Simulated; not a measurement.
# C₂H₄FSi₂ radical: trial inputs and their diagnosis

3 inputs were typed for C₂H₄FSi₂ radical. Each is run as it stands; the log then has to tell whether the result can be used.

Program: an electronic-structure code, Gaussian basis. Level of theory: the settings change from run to run. These are calculated values, not measurements.

**1. The molecule**

The structure was relaxed beforehand with PBE0-D4 in a triple-zeta def2 set.

SMILES `F[SiH2]C#C[SiH2]`, 9 atoms, charge 0, spin multiplicity 2.

Atoms are counted from 1 here; the program's logs count them from 0.

Bond lengths: F1–Si2 1.596 Å, Si2–C3 1.817 Å, Si2–H6 1.479 Å, Si2–H7 1.479 Å, C3–C4 1.219 Å, C4–Si5 1.803 Å, Si5–H8 1.482 Å, Si5–H9 1.482 Å. Angles: F1–Si2–C3 109.4°, F1–Si2–H6 108.2°, F1–Si2–H7 108.2°, C3–Si2–H6 109.6°, C3–Si2–H7 109.6°, H6–Si2–H7 111.9°, Si2–C3–C4 177.6°, C3–C4–Si5 174.5°, C4–Si5–H8 111.7°, C4–Si5–H9 111.7°, H8–Si5–H9 113.2°.

**2. Input 1**

File in.yaml:

```yaml
crystal:
  periodic: [false, false, false]
  atoms:
    - {symbol: F, position_ang: [0.332261, 0.940578, -2.924614]}
    - {symbol: Si, position_ang: [0.348800, 1.510991, -1.434473]}
    - {symbol: C, position_ang: [0.050485, 0.151785, -0.265885]}
    - {symbol: C, position_ang: [-0.145768, -0.726206, 0.557374]}
    - {symbol: Si, position_ang: [-0.449461, -2.134907, 1.640193]}
    - {symbol: H, position_ang: [-0.729798, 2.514986, -1.312954]}
    - {symbol: H, position_ang: [1.681165, 2.099747, -1.180806]}
    - {symbol: H, position_ang: [-1.716180, -1.983211, 2.394811]}
    - {symbol: H, position_ang: [0.716997, -2.420061, 2.509154]}
basis:
  gaussian: {orbitals: "6-31G*"}
magnetization: {spin_polarized: true, initial_magnetization: 1}
hamiltonian: {xc: {name: PBE0}, dispersion: d3bjatm}
outputs: {forces: true}
output: {forces: true}
```

Launch:

```sh
> dft run in.yaml --threads 4 --pin off --events-out ev --progress --plain --max-ram 10444MiB
```

The log of the run:

```text
Error: YAML parse error: error: line 17 column 1: unknown field `outputs`, expected one of crystal, accuracy, basis, kpoints, hamiltonian, magnetization, projection, total_charge, correlation, batch, efield, external_charges, scf, relax, neb, saddle, md, ramp, phonons, dielectric, real_time, elastic, magnetic_configurations, gw, evaluate, workflow, output, checkpoint, execution
  --> <input>:17:1
   |
15 | magnetization: {spin_polarized: true, initial_magnetization: 1}
16 | hamiltonian: {xc: {name: PBE0}, dispersion: d3bjatm}
17 | outputs: {forces: true}
   | ^ unknown field `outputs`, expected one of crystal, accuracy, basis, kpoints, hamiltonian, magnetization, projection, total_charge, correlation, batch, efield, external_charges, scf, relax, neb, saddle, md, ramp, phonons, dielectric, real_time, elastic, magnetic_configurations, gw, evaluate, workflow, output, checkpoint, execution
18 | output: {forces: true}
   |
```

Wall time 0.05 s (4 threads of AMD EPYC 9R45, shared host).

Diagnosis: The program refused the input. The input holds a key that doesn't belong there. To mend it, remove the key, or spell it as the input reference has it.

**3. Input 2**

File in.yaml:

```yaml
crystal:
  periodic: [false, false, false]
  atoms:
    - {symbol: F, position_ang: [0.332261, 0.940578, -2.924614]}
    - {symbol: Si, position_ang: [0.348800, 1.510991, -1.434473]}
    - {symbol: C, position_ang: [0.050485, 0.151785, -0.265885]}
    - {symbol: C, position_ang: [-0.145768, -0.726206, 0.557374]}
    - {symbol: Si, position_ang: [-0.449461, -2.134907, 1.640193]}
    - {symbol: H, position_ang: [-0.729798, 2.514986, -1.312954]}
    - {symbol: H, position_ang: [1.681165, 2.099747, -1.180806]}
    - {symbol: H, position_ang: [-1.716180, -1.983211, 2.394811]}
    - {symbol: H, position_ang: [0.716997, -2.420061, 2.509154]}
basis:
  gaussian: {orbitals: ANO-RCC-VTZP, fitting: {mean_field: def2-universal-jkfit}}
magnetization: {spin_polarized: true, initial_magnetization: 1}
hamiltonian: {xc: {name: revPBE0}, dispersion: d4}
multiplicity: 3
```

Launched as before.

The log of the run:

```text
Error: YAML parse error: error: line 17 column 1: unknown field `multiplicity`, expected one of crystal, accuracy, basis, kpoints, hamiltonian, magnetization, projection, total_charge, correlation, batch, efield, external_charges, scf, relax, neb, saddle, md, ramp, phonons, dielectric, real_time, elastic, magnetic_configurations, gw, evaluate, workflow, output, checkpoint, execution
  --> <input>:17:1
   |
15 | magnetization: {spin_polarized: true, initial_magnetization: 1}
16 | hamiltonian: {xc: {name: revPBE0}, dispersion: d4}
17 | multiplicity: 3
   | ^ unknown field `multiplicity`, expected one of crystal, accuracy, basis, kpoints, hamiltonian, magnetization, projection, total_charge, correlation, batch, efield, external_charges, scf, relax, neb, saddle, md, ramp, phonons, dielectric, real_time, elastic, magnetic_configurations, gw, evaluate, workflow, output, checkpoint, execution
```

Wall time 0.05 s (4 threads of AMD EPYC 9R45, shared host).

Diagnosis: The program refused the input. The input holds a key that doesn't belong there. To mend it, remove the key, or spell it as the input reference has it.

**4. Input 3**

File in.yaml:

```yaml
crystal:
  periodic: [false, false, false]
  atoms:
    - {symbol: F, position_ang: [0.334847, 0.925393, -2.881121]}
    - {symbol: Si, position_ang: [0.435535, 1.618894, -1.160260]}
    - {symbol: C, position_ang: [0.180419, 0.121287, -0.412218]}
    - {symbol: C, position_ang: [-0.081374, -0.595738, 0.568995]}
    - {symbol: Si, position_ang: [-0.291821, -2.172646, 1.708144]}
    - {symbol: H, position_ang: [-0.684263, 2.503368, -1.378891]}
    - {symbol: H, position_ang: [1.767758, 2.360025, -0.830188]}
    - {symbol: H, position_ang: [-1.877259, -1.894870, 2.279493]}
    - {symbol: H, position_ang: [0.772356, -2.296855, 2.614621]}
basis:
  gaussian: {orbitals: "6-31++G**"}
magnetization: {spin_polarized: true, initial_magnetization: 1}
hamiltonian: {xc: {name: B3LYP5}}
relax: {f_tol: 0.001, max_steps: 2}
output: {forces: true}
```

Same command.

The log of the run:

```text
Functional definition: B3LYP5
  name "B3LYP5"
  cite "Stephens, Devlin, Chabalowski & Frisch, J. Phys. Chem. 98, 11623 (1994) doi:10.1021/j100096a001"
  cite "Becke, Phys. Rev. A 38, 3098 (1988) doi:10.1103/PhysRevA.38.3098"
  cite "Lee, Yang & Parr, Phys. Rev. B 37, 785 (1988) doi:10.1103/PhysRevB.37.785"
  cite "Vosko, Wilk & Nusair, Can. J. Phys. 58, 1200 (1980) doi:10.1139/p80-159"
  parameter a0 = 0.2
  parameter ax = 0.72
  parameter ac = 0.81
  exchange = (1 - a0 - ax)*slater_x + ax*b88_x + a0*exact_x
  correlation = (1 - ac)*vwn5_c + ac*lyp_c
1223 factors; integrals over basis functions are off by at most 2.8e-4 eV
mean field evaluation 1: about -20589.8690 eV, gradient 4.9e1 eV
mean field evaluation 2: about -20478.6282 eV, gradient 1.2e2 eV
mean field evaluation 4: about -20602.1792 eV, gradient 1.4e1 eV
mean field evaluation 8: about -20603.3376 eV, gradient 2.3e-1 eV
mean field evaluation 16: about -20603.3654 eV, gradient 8.9e-4 eV
mean field -20603.36543661 eV, -757.1597143328 hartree, gradient 8.0e-5 eV, S^2 0.756208; 0 other end points of the search recorded, 0 dependent functions left out
the calculation of the forces begins
reference -20603.36581959 eV, -757.1597284071 hartree; 27, 26 occupied and 100, 101 virtual orbitals, 1223 factors
relax step   1: F+E_penalty+E_count = -20603.36543661 eV  Δ(F+E_penalty+E_count) = +0.000e0 eV  max|allowed force component| = 5.548e0 eV/Å  Δτ_max = 0.0000 Å  (38 SCF iters, accepted)
these checks for a lower state are left out or cut short: starts, cluster_reference, orbital_swaps, neighbouring_geometries, increment
1223 factors; integrals over basis functions are off by at most 5.3e-4 eV
mean field -20604.70384102 eV, -757.2088997876 hartree, gradient 2.2e-5 eV, S^2 0.756830; 0 other end points of the search recorded, 0 dependent functions left out
the calculation of the forces begins
reference -20604.70421959 eV, -757.2089136999 hartree; 27, 26 occupied and 100, 101 virtual orbitals, 1223 factors
relax step   2: F+E_penalty+E_count = -20604.70384102 eV  Δ(F+E_penalty+E_count) = -1.338e0 eV  max|allowed force component| = 4.010e0 eV/Å  Δτ_max = 0.1945 Å  (42 SCF iters, accepted)
Error: geometry relaxation did not converge after 2 steps: max|allowed force component| = 4.01e0 eV/Å (threshold 1.0e-3). Raise `relax.max_steps` over both its present limit and 2, loosen `relax.f_tol`, or start from a geometry closer to equilibrium. Where this run's directory can be resumed (`checkpoint.write`), a resume goes on for up to `relax.max_steps` more
```

Run time: 2.6 s. Hardware: 4 threads of AMD EPYC 9R45, shared host.

What is wrong: The run did not converge. The relaxation is allowed too few steps for its threshold. The start was also shaken off the relaxed geometry, so there is far to go. Cure: raise relax.max_steps.

**5. Summary**

| input | level | ended | cause | time |
| --- | --- | --- | --- | --- |
| 1 | PBE0/6-31G* | refused | the input holds a key that doesn't belong there | 0.05 s |
| 2 | revPBE0/ANO-RCC-VTZP | refused | the input holds a key that doesn't belong there | 0.05 s |
| 3 | B3LYP5/6-31++G** | not converged | the relaxation is allowed too few steps for its threshold | 2.6 s |

**Reading.** 2 refused, 1 not converged. A refusal costs next to no computing time.
